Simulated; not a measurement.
**ZnSe: a normal mode against strain**

How does the energy of ZnSe (F-43m, No. 216; 2 atoms in the cell) change over two coordinates at once? A grid of runs gives the map.

Computed with an electronic-structure code (DFT PBE, scalar-relativistic, plane waves, PAW, unless a step's input says otherwise).

11 further runs of the same task are left out: 11 set aside as unsound or not needed.

## (1) Starting point

Symmetry: F-43m, No. 216, cubic system. Conventional cell: a = 5.732 Å, b = 5.732 Å, c = 5.732 Å, α = 90.00°, β = 90.00°, γ = 90.00°. Zn (site symmetry -43m) is surrounded by 4 Se at 2.48 Å. Se (site symmetry -43m) is surrounded by 4 Zn at 2.48 Å.

Coordinates:

```
CELL_PARAMETERS angstrom
0.00000 2.86583 2.86583
2.86583 0.00000 2.86583
2.86583 2.86583 0.00000
ATOMIC_POSITIONS crystal
Zn 0.00000 0.00000 0.00000
Se 0.75000 0.75000 0.75000
```

It is the result of an earlier relaxation at this level (volume 23.54 Å³/atom; gap on the mesh: 1.15 eV).

## (2) Setting up the map

The energy is mapped over a normal mode and a strain (zone-centre modes of the cell shown).

First coordinate, amplitude of mode 4 (195 cm⁻¹), largest displacement in the unstrained cell: 11 values from −0.085 Å. Second coordinate, equal normal strain along x, y and z: 7 values from −2.50 %.

Nothing else is relaxed (the pattern is fixed in fractional coordinates). Energies count from the relaxed high-symmetry cell. Points are written as (first, second).

The modes come from a phonon run on the reference cell, made beforehand.

The patterns, per unit of each coordinate (Å):

```tsv
atom	x1	y1	z1
Zn1	1.000	0.000	0.000
Se2	-0.828	0.000	0.000
```

Below, 8 of the grid's runs; all are launched alike.

## (3) The run at (−0.051 Å, 2.50 %)

Input file input.yaml:

```yaml
crystal:
  lattice:
    - [0.0, 2.9374789386, 2.9374789386]
    - [2.9374789386, 0.0, 2.9374789386]
    - [2.9374789386, 2.9374789386, 0.0]
  atoms:
    - { symbol: Zn, position: [0.0088979361, -0.0088979361, -0.0088979361] }
    - { symbol: Se, position: [0.7426334089, 0.7573665911, 0.7573665911] }
basis:
  ecutwfc: 520.0
kpoints:
  mp_grid: { grid: [8, 8, 8] }
hamiltonian:
  xc: pbe
  pseudopotentials: { kind: paw, paw: { folder: soft_1 } }
scf:
  occupations: { method: gaussian, width: 0.05 }
output:
  forces: true
  stress: true
  eigenvalues: true
```

The run is started by

```bash
dft run input.yaml --threads 1 --pin off --max-ram 2048MiB --backend cpu --events-out ev --progress --plain --runs-dir out
```

Standard output, cut to the lines that bear on the results:

```text
Warning: RAYON_NUM_THREADS=1 ignored (pool sized by the plan → 1); use --threads N
[...]
Pseudopotentials: kind: paw
Pseudopotential: Zn, paw, valence charge 12, recommended cutoff 420 eV (normal), <dir>
Pseudopotential: Se, paw, valence charge 16, recommended cutoff 420 eV (normal), <dir>
Functional definition: PBE
[...]
Crystal: 2 atoms, lattice volume = 50.694 Å³
Basis set: ecut = 520 eV, 1363 PW (Γ), exchange–correlation on 64×64×64 points (8 copies of the dense FFT grid, shifted against one another)
Bands: 18, of which v1, the nominal top of the filled ones, is band 14 counted from 1 (13 counted from 0)
Symmetry: 4 space group operations
Space group: Imm2 (ITA 44), of the structure as read, at distance tolerance 3.7e-5 Å
k-points: 95 of 512 (time reversal used)
[...]
SCF iter   1: F=—  HF=-8789.856359 eV  |F-HF|=—  |Δ(HF+E_count)|=         —  Δρ=6.08e-2  dr2=1.15e0  ethr=3.10e-3  ⟨swp⟩=5.9  Hψ=9334  notcnv=0
[...]
SCF iter   9: F=-8789.492332 eV  HF=-8789.492332 eV  |F-HF|=2.13e-9  |Δ(HF+E_count)|=   3.11e-8  Δρ=2.78e-6  dr2=2.14e-9  ethr=3.57e-10  ⟨swp⟩=4.8  Hψ=7290  notcnv=0
[...]
SCF converged after 9 iterations
Free energy (F): -8789.492332 eV
[...]
E sigma→0 (E₀):  -8789.492332 eV
Fermi energy:    5.660946 eV
[...]
--- Forces (eV/Å), atoms counted from 1 ---
  atom   1  Zn     0.36251894     0.00000000     0.00000000
  atom   2  Se    -0.36252959    -0.00000000     0.00000000
[...]
--- Stress (GPa, compression-positive) ---
       -3.424535       0.000000      -0.000000
        0.000000      -3.321073       0.739754
       -0.000000       0.739754      -3.321073
  P = ⅓ Tr σ = -3.3556 GPa (-33.556 kbar)
--- Band table (eV; the first three rows and the last of 95) ---
  k-point 0: bands = ["-41.4935", "-41.4934", "-41.4828", "-41.4770", "-41.4748", "-7.4662", "-1.0930", "-1.0533", "-1.0166", "-0.7750", "-0.7744", "5.0524", "5.1818", "5.2677", "6.0542", "10.9441", "10.9889", "11.0914"]
[...]
```

Wall time 13 s (1 thread of Intel Xeon Platinum 8259CL at 2.50GHz (Skylake/Cascade Lake), shared host); peak memory 0.49 GiB.

On the map this point reads 60 meV.

## (4) The run at (−0.017 Å, 0.83 %)

Input file input.yaml:

```yaml
crystal:
  lattice:
    - [0.0, 2.8896195256, 2.8896195256]
    - [2.8896195256, 0.0, 2.8896195256]
    - [2.8896195256, 2.8896195256, 0.0]
  atoms:
    - { symbol: Zn, position: [0.0029659787, -0.0029659787, -0.0029659787] }
    - { symbol: Se, position: [0.7475444696, 0.7524555304, 0.7524555304] }
basis:
  ecutwfc: 520.0
kpoints:
  mp_grid: { grid: [8, 8, 8] }
hamiltonian:
  xc: pbe
  pseudopotentials: { kind: paw, paw: { folder: soft_1 } }
scf:
  occupations: { method: gaussian, width: 0.05 }
output:
  forces: true
  stress: true
  eigenvalues: true
```

The run is started by

```bash
dft run input.yaml --threads 1 --pin off --max-ram 2048MiB --backend cpu --events-out ev --progress --plain --runs-dir out
```

Standard output, cut to the lines that bear on the results:

```text
Warning: RAYON_NUM_THREADS=1 ignored (pool sized by the plan → 1); use --threads N
[...]
Pseudopotentials: kind: paw
Pseudopotential: Zn, paw, valence charge 12, recommended cutoff 420 eV (normal), <dir>
Pseudopotential: Se, paw, valence charge 16, recommended cutoff 420 eV (normal), <dir>
Functional definition: PBE
[...]
Crystal: 2 atoms, lattice volume = 48.256 Å³
Basis set: ecut = 520 eV, 1291 PW (Γ), exchange–correlation on 64×64×64 points (8 copies of the dense FFT grid, shifted against one another)
Bands: 18, of which v1, the nominal top of the filled ones, is band 14 counted from 1 (13 counted from 0)
Symmetry: 4 space group operations
Space group: Imm2 (ITA 44), of the structure as read, at distance tolerance 3.6e-5 Å
k-points: 95 of 512 (time reversal used)
[...]
SCF iter   1: F=—  HF=-8789.899638 eV  |F-HF|=—  |Δ(HF+E_count)|=         —  Δρ=6.16e-2  dr2=1.12e0  ethr=3.10e-3  ⟨swp⟩=6.1  Hψ=9430  notcnv=0
[...]
SCF iter   9: F=-8789.544991 eV  HF=-8789.544991 eV  |F-HF|=2.12e-9  |Δ(HF+E_count)|=   2.88e-8  Δρ=2.97e-6  dr2=2.19e-9  ethr=3.57e-10  ⟨swp⟩=4.9  Hψ=7449  notcnv=0
[...]
SCF converged after 9 iterations
Free energy (F): -8789.544991 eV
[...]
E sigma→0 (E₀):  -8789.544991 eV
Fermi energy:    6.323218 eV
[...]
--- Forces (eV/Å), atoms counted from 1 ---
  atom   1  Zn     0.14324948     0.00000000    -0.00000000
  atom   2  Se    -0.14325311    -0.00000000     0.00000000
[...]
--- Stress (GPa, compression-positive) ---
       -1.290289       0.000000      -0.000000
        0.000000      -1.272993       0.397891
       -0.000000       0.397891      -1.272993
  P = ⅓ Tr σ = -1.2788 GPa (-12.788 kbar)
--- Band table (eV; the first three rows and the last of 95) ---
  k-point 0: bands = ["-40.9711", "-40.9702", "-40.9657", "-40.9651", "-40.9634", "-7.1321", "-0.5900", "-0.5752", "-0.5606", "-0.2564", "-0.2562", "5.7402", "5.7782", "5.8109", "6.8355", "11.5764", "11.5979", "11.6258"]
[...]
```

Run time: 12 s. Hardware: 1 thread of Intel Xeon Platinum 8259CL at 2.50GHz (Skylake/Cascade Lake), shared host; peak memory 0.48 GiB.

That is 7 meV from the zero.

## (5) Point (−0.017 Å, 0.00 %)

input.yaml, as its differences from that of step 4:

```diff
@@ -2,5 +2,5 @@
   lattice:
-    - [0.0, 2.8896195256, 2.8896195256]
-    - [2.8896195256, 0.0, 2.8896195256]
-    - [2.8896195256, 2.8896195256, 0.0]
+    - [0.0, 2.8658331108, 2.8658331108]
+    - [2.8658331108, 0.0, 2.8658331108]
+    - [2.8658331108, 2.8658331108, 0.0]
   atoms:
```

The run is started by

```bash
dft run input.yaml --threads 1 --pin off --max-ram 2048MiB --backend cpu --events-out ev --progress --plain --runs-dir out
```

Standard output, cut to the lines that bear on the results:

```text
Warning: RAYON_NUM_THREADS=1 ignored (pool sized by the plan → 1); use --threads N
[...]
Pseudopotentials: kind: paw
Pseudopotential: Zn, paw, valence charge 12, recommended cutoff 420 eV (normal), <dir>
Pseudopotential: Se, paw, valence charge 16, recommended cutoff 420 eV (normal), <dir>
Functional definition: PBE
[...]
Crystal: 2 atoms, lattice volume = 47.074 Å³
Basis set: ecut = 520 eV, 1243 PW (Γ), exchange–correlation on 64×64×64 points (8 copies of the dense FFT grid, shifted against one another)
Bands: 18, of which v1, the nominal top of the filled ones, is band 14 counted from 1 (13 counted from 0)
Symmetry: 4 space group operations
Space group: Imm2 (ITA 44), of the structure as read, at distance tolerance 3.6e-5 Å
k-points: 95 of 512 (time reversal used)
[...]
SCF iter   1: F=—  HF=-8789.898057 eV  |F-HF|=—  |Δ(HF+E_count)|=         —  Δρ=6.20e-2  dr2=1.10e0  ethr=3.10e-3  ⟨swp⟩=6.0  Hψ=9509  notcnv=0
[...]
SCF iter   8: F=-8789.549617 eV  HF=-8789.549617 eV  |F-HF|=6.96e-8  |Δ(HF+E_count)|=   2.00e-7  Δρ=1.74e-5  dr2=7.61e-8  ethr=3.57e-10  ⟨swp⟩=3.4  Hψ=8527  notcnv=0
[...]
SCF converged after 8 iterations
Free energy (F): -8789.549617 eV
[...]
E sigma→0 (E₀):  -8789.549617 eV
Fermi energy:    6.687507 eV
[...]
--- Forces (eV/Å), atoms counted from 1 ---
  atom   1  Zn     0.15519668     0.00000000    -0.00000000
  atom   2  Se    -0.15520142    -0.00000000     0.00000000
[...]
--- Stress (GPa, compression-positive) ---
        0.042338      -0.000000      -0.000000
       -0.000000       0.062964       0.486248
       -0.000000       0.486248       0.062964
  P = ⅓ Tr σ = 0.0561 GPa (0.561 kbar)
--- Band table (eV; the first three rows and the last of 95) ---
  k-point 0: bands = ["-40.7013", "-40.7002", "-40.6960", "-40.6949", "-40.6933", "-6.9632", "-0.3510", "-0.3353", "-0.3197", "0.0047", "0.0049", "6.0572", "6.0950", "6.1273", "7.2477", "11.8898", "11.9112", "11.9390"]
[...]
```

Wall time 11 s (1 thread of Intel Xeon Platinum 8259CL at 2.50GHz (Skylake/Cascade Lake), shared host); peak memory 0.48 GiB.

On the map this point reads 2.4 meV.

## (6) The run at (0.000 Å, 0.83 %)

Input file input.yaml:

```yaml
crystal:
  lattice:
    - [0.0, 2.8896195256, 2.8896195256]
    - [2.8896195256, 0.0, 2.8896195256]
    - [2.8896195256, 2.8896195256, 0.0]
  atoms:
    - { symbol: Zn, position: [0.0, 0.0, 0.0] }
    - { symbol: Se, position: [0.75, 0.75, 0.75] }
basis:
  ecutwfc: 520.0
kpoints:
  mp_grid: { grid: [8, 8, 8] }
hamiltonian:
  xc: pbe
  pseudopotentials: { kind: paw, paw: { folder: soft_1 } }
scf:
  occupations: { method: gaussian, width: 0.05 }
output:
  forces: true
  stress: true
  eigenvalues: true
```

The run is started by

```bash
dft run input.yaml --threads 1 --pin off --max-ram 2048MiB --backend cpu --events-out ev --progress --plain --runs-dir out
```

Standard output, cut to the lines that bear on the results:

```text
[...]
SCF converged after 8 iterations
Free energy (F): -8789.547236 eV
[...]
E sigma→0 (E₀):  -8789.547236 eV
Fermi energy:    6.307363 eV
[...]
--- Forces (eV/Å), atoms counted from 1 ---
  atom   1  Zn    -0.00000000     0.00000000     0.00000000
  atom   2  Se     0.00000000     0.00000000     0.00000000
[...]
--- Stress (GPa, compression-positive) ---
       -1.300993      -0.000000      -0.000000
       -0.000000      -1.300993       0.000000
       -0.000000       0.000000      -1.300993
  P = ⅓ Tr σ = -1.3010 GPa (-13.010 kbar)
--- Band table (eV; the first three rows and the last of 29) ---
  k-point 0: bands = ["-40.9691", "-40.9691", "-40.9691", "-40.9657", "-40.9657", "-7.1314", "-0.5734", "-0.5734", "-0.5734", "-0.2544", "-0.2544", "5.7772", "5.7772", "5.7772", "6.8349", "11.5987", "11.5987", "11.5987"]
[...]
```

It took 3.7 s on 1 thread of Intel Xeon Platinum 8259CL at 2.50GHz (Skylake/Cascade Lake), shared host; peak memory 0.41 GiB.

That is 4.8 meV from the zero.

(Part 1 of 2 ends here.)
